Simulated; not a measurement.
# C3ClGeN3: one molecule under many settings

How do the results and run time of C3ClGeN3 respond when the settings are drawn wide?

Program: an electronic-structure code, Gaussian basis. Level of theory: the settings change from run to run. These are calculated values, not measurements.

## (1) The geometry

The geometry comes from an earlier relaxation with PBE0-D4 in a triple-zeta def2 set; it is a stationary point, not always the lowest conformer.

SMILES `N#[C][Ge]([Cl])([C]#N)[C]#N`, 8 atoms, charge 0, spin multiplicity 1.

Atoms are counted from 1 here; the program's logs count them from 0.

Bond lengths: N1–C2 1.150 Å, C2–Ge3 1.900 Å, Ge3–Cl4 2.103 Å, Ge3–C5 1.900 Å, Ge3–C7 1.900 Å, C5–N6 1.150 Å, C7–N8 1.150 Å. Angles: N1–C2–Ge3 179.4°, C2–Ge3–Cl4 110.0°, C2–Ge3–C5 108.9°, C2–Ge3–C7 108.9°, Cl4–Ge3–C5 110.0°, Cl4–Ge3–C7 110.0°, C5–Ge3–C7 108.9°, Ge3–C5–N6 179.4°, Ge3–C7–N8 179.4°.

## (2) wB97M-V/def2-TZVP

in.yaml reads:

```yaml
crystal:
  periodic: [false, false, false]
  atoms:
    - {symbol: N, position_ang: [2.584335, 0.046250, 1.427273]}
    - {symbol: C, position_ang: [1.647901, 0.039383, 0.759359]}
    - {symbol: Ge, position_ang: [0.111991, 0.029814, -0.359050]}
    - {symbol: Cl, position_ang: [0.686060, 0.240666, -2.370764]}
    - {symbol: C, position_ang: [-1.027191, 1.464312, 0.145359]}
    - {symbol: N, position_ang: [-1.715985, 2.337013, 0.440352]}
    - {symbol: C, position_ang: [-0.816956, -1.609812, -0.116900]}
    - {symbol: N, position_ang: [-1.378055, -2.604725, 0.018671]}
basis:
  gaussian: {orbitals: def2-TZVP}
hamiltonian: {xc: {name: wB97M-V}}
```

Started as:

```
$ dft run in.yaml --threads 4 --pin off --events-out ev --progress --plain --max-ram 11315MiB
```

Standard output, cut to the lines that bear on the results:

```text
Functional definition: wB97M-V
  name "wB97M-V"
  cite "Mardirossian & Head-Gordon, J. Chem. Phys. 144, 214110 (2016) doi:10.1063/1.4952647"
  cite "Becke, J. Chem. Phys. 107, 8554 (1997) doi:10.1063/1.475007"
  cite "Vydrov & Van Voorhis, J. Chem. Phys. 133, 244103 (2010) doi:10.1063/1.3521275"
  # Of w^i u^j: cxij and so on, Table III.
[...]
  gx(w, u) = 1 - cx + cx01*u + cx10*w
  gss(w, u) = css00 + css04*u^4 + css10*w + css20*w^2 + css43*w^4*u^3
  gos(w, u) = cos00 + cos10*w + (cos20 + cos21*u)*w^2 + (cos60 + cos61*u)*w^6
[...]
      + integral(e_c_pw_mod_opposite_spin*gos(b97_w_opposite, b97_u_opposite)) + vv10(b, c)
1654 factors; their error is unknown
304 factors; integrals over basis functions are off by at most 2.2e-5 eV
[...]
mean field -76618.85563789 eV, -2815.6910105669 hartree, gradient 2.2e-5 eV, S^2 0.000000; 0 other end points of the search recorded, 0 dependent functions left out
reference -76618.85568462 eV, -2815.6910122841 hartree; 44, 44 occupied and 227, 227 virtual orbitals, 1654 factors
Total energy: -76618.85568462 eV, -2815.6910122841 hartree
```

Wall time 11 s (4 threads of Arm Neoverse V2, shared host); peak memory 0.89 GiB.

## (3) PBE0-DH/6-31G

Set apart from the defaults: a point charge of 1.00 e beside it.

in.yaml, as its differences from that of step 2:

```diff
@@ -12,3 +12,4 @@
 basis:
-  gaussian: {orbitals: def2-TZVP}
-hamiltonian: {xc: {name: wB97M-V}}
+  gaussian: {orbitals: 6-31G, point_charges: [{charge: 1.00, position_ang: [6.264, 0.132, 0.027]}]}
+hamiltonian: {xc: {name: PBE0-DH}}
+output: {forces: true}
```

Launched as before.

Standard output, cut to the lines that bear on the results:

```text
Functional definition: PBE0-DH
  name "PBE0-DH"
  cite "Brémond & Adamo, J. Chem. Phys. 135, 024106 (2011) doi:10.1063/1.3604569"
  cite "Perdew, Burke & Ernzerhof, Phys. Rev. Lett. 77, 3865 (1996) doi:10.1103/PhysRevLett.77.3865"
[...]
1170 factors; integrals over basis functions are off by at most 1.9e-4 eV
[...]
mean field -76578.00941211 eV, -2814.1899394561 hartree, gradient 2.1e-6 eV, S^2 0.000000; 0 other end points of the search recorded, 0 dependent functions left out
20 core orbitals not correlated: weight in the atoms' cores, before any rotation towards them, 1.000 or more for the frozen orbitals, at most 0.000 for the correlated occupied ones
reference -76578.00942848 eV, -2814.1899400575 hartree; 24, 24 occupied and 52, 52 virtual orbitals, 1170 factors
second order -30.53558039 eV of doubles, -0.00000000 eV of singles
[...]
Total energy: -76581.82637603 eV, -2814.3302102927 hartree
Atom 0 at     2.584335     0.046250     1.427273 Å, force     2.297047     0.021637     1.291203 eV/Å
Atom 1 at     1.647901     0.039383     0.759359 Å, force    -2.030215    -0.016254    -1.410547 eV/Å
Atom 2 at     0.111991     0.029814    -0.359050 Å, force    -1.375056    -0.199725     1.563013 eV/Å
Atom 3 at     0.686060     0.240666    -2.370764 Å, force     0.574531     0.158647    -1.465490 eV/Å
Atom 4 at    -1.027191     1.464312     0.145359 Å, force     1.896540    -2.237133    -0.738741 eV/Å
Atom 5 at    -1.715985     2.337013     0.440352 Å, force    -1.570622     1.982357     0.675672 eV/Å
Atom 6 at    -0.816956    -1.609812    -0.116900 Å, force     1.568255     2.556179    -0.328402 eV/Å
Atom 7 at    -1.378055    -2.604725     0.018671 Å, force    -1.279441    -2.263295     0.313461 eV/Å
Dipole moment:    -0.207643     0.017001    -0.264274 e Å
```

Run time: 4.4 s. Hardware: 4 threads of Arm Neoverse V2, shared host; peak memory 0.56 GiB.

Largest force 3.024 eV/Å, dipole 1.62 D.

## (4) rPW86-PBE/def2-mTZVPP

This run has D3(BJ) with three-body dispersion.

in.yaml, as its differences from that of step 3:

```diff
@@ -12,4 +12,3 @@
 basis:
-  gaussian: {orbitals: 6-31G, point_charges: [{charge: 1.00, position_ang: [6.264, 0.132, 0.027]}]}
-hamiltonian: {xc: {name: PBE0-DH}}
-output: {forces: true}
+  gaussian: {orbitals: def2-mTZVPP}
+hamiltonian: {xc: {name: rPW86-PBE}, dispersion: d3bjatm}
```

The command is unchanged.

Standard output:

```text
Functional definition: rPW86-PBE
  name "rPW86-PBE"
  cite "Murray, Lee & Langreth, J. Chem. Theory Comput. 5, 2754 (2009) doi:10.1021/ct900365q"
  cite "Perdew, Burke & Ernzerhof, Phys. Rev. Lett. 77, 3865 (1996) doi:10.1103/PhysRevLett.77.3865"
  parent pbe
  exchange = rpw86_x
  correlation = pbe_c
1619 factors; their error is unknown
mean field evaluation 1: about -76653.4575 eV, gradient 9.7e1 eV
mean field evaluation 2: about -76490.7951 eV, gradient 2.7e2 eV
mean field evaluation 4: about -76668.1257 eV, gradient 4.5e1 eV
mean field evaluation 8: about -76671.9182 eV, gradient 4.1e-1 eV
mean field evaluation 16: about -76671.8900 eV, gradient 5.8e-3 eV
mean field -76671.88998237 eV, -2817.6399867786 hartree, gradient 5.2e-5 eV, S^2 0.000000; 0 other end points of the search recorded, 0 dependent functions left out
reference -76671.89009703 eV, -2817.6399909921 hartree; 44, 44 occupied and 148, 148 virtual orbitals, 1619 factors
Total energy: -76672.16774131 eV, -2817.6501942314 hartree
```

Run time: 4.3 s. Hardware: 4 threads of Arm Neoverse V2, shared host; peak memory 0.56 GiB.

## (5) LC-wPBE/def2-TZVPP

This run has atoms shaken by 0.08 Å, high accuracy, the search for lower states set to light.

in.yaml reads:

```yaml
crystal:
  periodic: [false, false, false]
  atoms:
    - {symbol: N, position_ang: [2.541069, 0.115225, 1.533603]}
    - {symbol: C, position_ang: [1.816155, -0.097754, 0.747612]}
    - {symbol: Ge, position_ang: [0.131040, 0.057359, -0.314884]}
    - {symbol: Cl, position_ang: [0.762823, 0.178458, -2.344018]}
    - {symbol: C, position_ang: [-1.136270, 1.515433, 0.231826]}
    - {symbol: N, position_ang: [-1.776621, 2.363844, 0.388407]}
    - {symbol: C, position_ang: [-0.753610, -1.685312, -0.143255]}
    - {symbol: N, position_ang: [-1.493303, -2.629987, 0.154651]}
basis:
  gaussian: {orbitals: def2-TZVPP}
hamiltonian: {xc: {name: LC-wPBE}}
accuracy: high
scf: {lower_state_search: light}
```

Launched as before.

Standard output, cut to the lines that bear on the results:

```text
Functional definition: LC-wPBE
  name "LC-wPBE"
  cite "Vydrov & Scuseria, J. Chem. Phys. 125, 234109 (2006) doi:10.1063/1.2409292"
  cite "Heyd & Scuseria, J. Chem. Phys. 120, 7274 (2004) doi:10.1063/1.1668634"
  cite "Ernzerhof & Perdew, J. Chem. Phys. 109, 3313 (1998) doi:10.1063/1.476928"
  cite "Perdew, Burke & Ernzerhof, Phys. Rev. Lett. 77, 3865 (1996) doi:10.1103/PhysRevLett.77.3865"
  parent pbe
[...]
4403 factors; integrals over basis functions are off by at most 4.2e-7 eV
880 factors; integrals over basis functions are off by at most 9.5e-9 eV
[...]
mean field -76605.56467721 eV, -2815.2025767708 hartree, gradient 6.3e-8 eV, S^2 0.000000; 0 other end points of the search recorded, 0 dependent functions left out
reference -76605.56467721 eV, -2815.2025767708 hartree; 44, 44 occupied and 232, 232 virtual orbitals, 4403 factors
Total energy: -76605.56467721 eV, -2815.2025767708 hartree
```

It took 16 s on 4 threads of Arm Neoverse V2, shared host; peak memory 2.2 GiB.

## (6) BLYP/pcseg-2

in.yaml reads:

```yaml
crystal:
  periodic: [false, false, false]
  atoms:
    - {symbol: N, position_ang: [2.584335, 0.046250, 1.427273]}
    - {symbol: C, position_ang: [1.647901, 0.039383, 0.759359]}
    - {symbol: Ge, position_ang: [0.111991, 0.029814, -0.359050]}
    - {symbol: Cl, position_ang: [0.686060, 0.240666, -2.370764]}
    - {symbol: C, position_ang: [-1.027191, 1.464312, 0.145359]}
    - {symbol: N, position_ang: [-1.715985, 2.337013, 0.440352]}
    - {symbol: C, position_ang: [-0.816956, -1.609812, -0.116900]}
    - {symbol: N, position_ang: [-1.378055, -2.604725, 0.018671]}
basis:
  gaussian: {orbitals: pcseg-2}
hamiltonian: {xc: {name: BLYP}}
output: {forces: true}
```

The command is unchanged.

Standard output, cut to the lines that bear on the results:

```text
Functional definition: BLYP
  name "BLYP"
  cite "Becke, Phys. Rev. A 38, 3098 (1988) doi:10.1103/PhysRevA.38.3098"
  cite "Lee, Yang & Parr, Phys. Rev. B 37, 785 (1988) doi:10.1103/PhysRevB.37.785"
[...]
1578 factors; their error is unknown
[...]
mean field -76625.90317694 eV, -2815.9500028499 hartree, gradient 2.5e-5 eV, S^2 0.000000; 0 other end points of the search recorded, 0 dependent functions left out
[...]
reference -76625.90360768 eV, -2815.9500186792 hartree; 44, 44 occupied and 213, 213 virtual orbitals, 1578 factors
Total energy: -76625.90360768 eV, -2815.9500186792 hartree
Atom 0 at     2.584335     0.046250     1.427273 Å, force     1.189096     0.009040     0.845759 eV/Å
Atom 1 at     1.647901     0.039383     0.759359 Å, force    -0.775479    -0.007135    -0.536776 eV/Å
Atom 2 at     0.111991     0.029814    -0.359050 Å, force    -0.087182    -0.032033     0.305378 eV/Å
Atom 3 at     0.686060     0.240666    -2.370764 Å, force     0.236579     0.086938    -0.829096 eV/Å
Atom 4 at    -1.027191     1.464312     0.145359 Å, force     0.563762    -0.720432    -0.229580 eV/Å
Atom 5 at    -1.715985     2.337013     0.440352 Å, force    -0.873656     1.107748     0.372434 eV/Å
Atom 6 at    -0.816956    -1.609812    -0.116900 Å, force     0.458496     0.818408    -0.098314 eV/Å
Atom 7 at    -1.378055    -2.604725     0.018671 Å, force    -0.711616    -1.262534     0.170194 eV/Å
Dipole moment:     0.120986     0.044508    -0.423922 e Å
```

Wall time 3 s (4 threads of Arm Neoverse V2, shared host); peak memory 0.56 GiB.

Largest force 1.459 eV/Å, dipole 2.13 D.

## (7) BLYP/cc-pVTZ-DK

Options: D3(BJ) with three-body dispersion.

in.yaml, as its differences from that of step 6:

```diff
@@ -12,4 +12,3 @@
 basis:
-  gaussian: {orbitals: pcseg-2}
-hamiltonian: {xc: {name: BLYP}}
-output: {forces: true}
+  gaussian: {orbitals: cc-pVTZ-DK}
+hamiltonian: {xc: {name: BLYP}, dispersion: d3bjatm}
```

Same command.

Standard output:

```text
Functional definition: BLYP
  name "BLYP"
  cite "Becke, Phys. Rev. A 38, 3098 (1988) doi:10.1103/PhysRevA.38.3098"
  cite "Lee, Yang & Parr, Phys. Rev. B 37, 785 (1988) doi:10.1103/PhysRevB.37.785"
  parameter beta = 0.0042
  parameter a = 0.04918
  parameter b = 0.132
  parameter c = 0.2533
  parameter d = 0.349
  exchange = b88_x(beta = beta)
  correlation = lyp_c(a = a, b = b, c = c, d = d)
1680 factors; their error is unknown
mean field evaluation 1: about -77244.0622 eV, gradient 9.3e1 eV
mean field evaluation 2: about -77105.9470 eV, gradient 2.5e2 eV
mean field evaluation 4: about -77258.4779 eV, gradient 3.7e1 eV
mean field evaluation 8: about -77261.0855 eV, gradient 3.6e-1 eV
mean field evaluation 16: about -77261.0506 eV, gradient 2.0e-4 eV
mean field -77261.05055912 eV, -2839.2912386266 hartree, gradient 4.2e-5 eV, S^2 0.000000; 0 other end points of the search recorded, 0 dependent functions left out
reference -77261.05091848 eV, -2839.2912518328 hartree; 44, 44 occupied and 213, 213 virtual orbitals, 1680 factors
Total energy: -77261.65378305 eV, -2839.3134066973 hartree
Relativity: scalar
```

Wall time 3 s (4 threads of Arm Neoverse V2, shared host); peak memory 0.56 GiB.

## (8) MP2/ANO-RCC-VTZP

This run has charge +1, multiplicity 2, restricted open-shell orbitals.

in.yaml, as its differences from that of step 7:

```diff
@@ -12,3 +12,7 @@
 basis:
-  gaussian: {orbitals: cc-pVTZ-DK}
-hamiltonian: {xc: {name: BLYP}, dispersion: d3bjatm}
+  gaussian: {orbitals: ANO-RCC-VTZP}
+total_charge: 1
+magnetization: {spin_polarized: false, initial_magnetization: 1}
+hamiltonian: {xc: {name: HF}}
+correlation: {method: mp2}
+output: {forces: true}
```

Launched as before.

Standard output, cut to the lines that bear on the results:

```text
Functional definition: HF
  name "HF"
  cite "Fock, Z. Phys. 61, 126 (1930) doi:10.1007/BF01340294"
  parent pbe
[...]
1596 factors; integrals over basis functions are off by at most 7.4e-4 eV
[...]
mean field -77138.67476141 eV, -2834.7940110101 hartree, gradient 5.6e-8 eV, S^2 0.750000; 17 other end points of the search recorded, 0 dependent functions left out
[...]
20 core orbitals not correlated: weight in the atoms' cores, before any rotation towards them, 1.000 or more for the frozen orbitals, at most 0.000 for the correlated occupied ones
reference -77138.67476141 eV, -2834.7940110101 hartree; 24, 23 occupied and 213, 214 virtual orbitals, 1596 factors
second order -44.03490960 eV of doubles, -0.05526833 eV of singles
[...]
Total energy: -77182.76493934 eV, -2836.4142951638 hartree
Relativity: scalar
Atom 0 at     2.584335     0.046250     1.427273 Å, force     2.302863     0.042200     1.636117 eV/Å
Atom 1 at     1.647901     0.039383     0.759359 Å, force    -3.181913    -0.480498    -2.066751 eV/Å
Atom 2 at     0.111991     0.029814    -0.359050 Å, force     1.849118     3.478449     0.016196 eV/Å
Atom 3 at     0.686060     0.240666    -2.370764 Å, force    -0.393761    -0.529526     0.486602 eV/Å
Atom 4 at    -1.027191     1.464312     0.145359 Å, force     1.906632    -3.191164    -0.898944 eV/Å
Atom 5 at    -1.715985     2.337013     0.440352 Å, force    -1.671570     2.159467     0.724066 eV/Å
Atom 6 at    -0.816956    -1.609812    -0.116900 Å, force     3.138150     5.540353    -0.814140 eV/Å
Atom 7 at    -1.378055    -2.604725     0.018671 Å, force    -3.949520    -7.019280     0.916855 eV/Å
Dipole moment:    -0.619991    -1.268278    -0.242314 e Å
```

It took 8.2 min on 4 threads of Arm Neoverse V2, shared host; peak memory 1.6 GiB.

Largest force 8.106 eV/Å.

## (9) SPW92/6-31G*

Options: the search for lower states set to off.

in.yaml, as its differences from that of step 8:

```diff
@@ -12,7 +12,4 @@
 basis:
-  gaussian: {orbitals: ANO-RCC-VTZP}
-total_charge: 1
-magnetization: {spin_polarized: false, initial_magnetization: 1}
-hamiltonian: {xc: {name: HF}}
-correlation: {method: mp2}
-output: {forces: true}
+  gaussian: {orbitals: "6-31G*"}
+hamiltonian: {xc: {name: SPW92}}
+scf: {lower_state_search: off}
```

Same command.

Standard output, cut to the lines that bear on the results:

```text
Functional definition: SPW92
  name "SPW92"
  cite "Dirac, Proc. Camb. Phil. Soc. 26, 376 (1930) doi:10.1017/S0305004100016108"
  cite "Slater, Phys. Rev. 81, 385 (1951) doi:10.1103/PhysRev.81.385"
  cite "Perdew & Wang, Phys. Rev. B 45, 13244 (1992) doi:10.1103/PhysRevB.45.13244"
[...]
1587 factors; their error is unknown
[...]
mean field -76421.90827846 eV, -2808.4533286036 hartree, gradient 5.8e-6 eV, S^2 0.000000; 0 other end points of the search recorded, 0 dependent functions left out
reference -76421.90831107 eV, -2808.4533298020 hartree; 44, 44 occupied and 100, 100 virtual orbitals, 1587 factors
Total energy: -76421.90831107 eV, -2808.4533298020 hartree
Checks for a lower state left out: stability, starts, cluster_reference, orbital_swaps, neighbouring_geometries, increment
```

Wall time 0.55 s (4 threads of Arm Neoverse V2, shared host); peak memory 0.56 GiB.

## (10) The runs in one table

```csv
level,charge,multiplicity,geometry,functions,energy (eV),time
wB97M-V/def2-TZVP,0,1,relaxed,271,-76618.856,11 s
PBE0-DH/6-31G,0,1,"relaxed, point charge",96,-76581.826,4.4 s
rPW86-PBE/def2-mTZVPP,0,1,relaxed,192,-76672.168,4.3 s
LC-wPBE/def2-TZVPP,0,1,shaken,276,-76605.565,16 s
BLYP/pcseg-2,0,1,relaxed,257,-76625.904,3 s
BLYP/cc-pVTZ-DK,0,1,relaxed,257,-77261.654,3 s
MP2/ANO-RCC-VTZP,1,2,relaxed,257,-77182.765,8.2 min
SPW92/6-31G*,0,1,relaxed,144,-76421.908,0.55 s
```

## (11) Outcome

```
                                         quantity                      value
                                             runs                          8
                                         quickest       SPW92/6-31G*, 0.55 s
                                          slowest  MP2/ANO-RCC-VTZP, 8.2 min
spread of total energies, same state and geometry                   839.7 eV
```

Run time spans a factor of 893, from SPW92/6-31G* to MP2/ANO-RCC-VTZP. The jobs differ in tasks and options as well as level. The totals spread over 840 eV; they can't be compared across methods or bases. Some of these runs are scalar-relativistic and others not, which shifts the totals of all-electron atoms past neon by several eV an atom and more; core potentials, where a basis has them, take the core out of the total altogether. At the PBE0-D4/def2-TZVP geometry and in the same state, the sound runs without point charges leave forces up to 1.46 eV/Å (BLYP/pcseg-2).
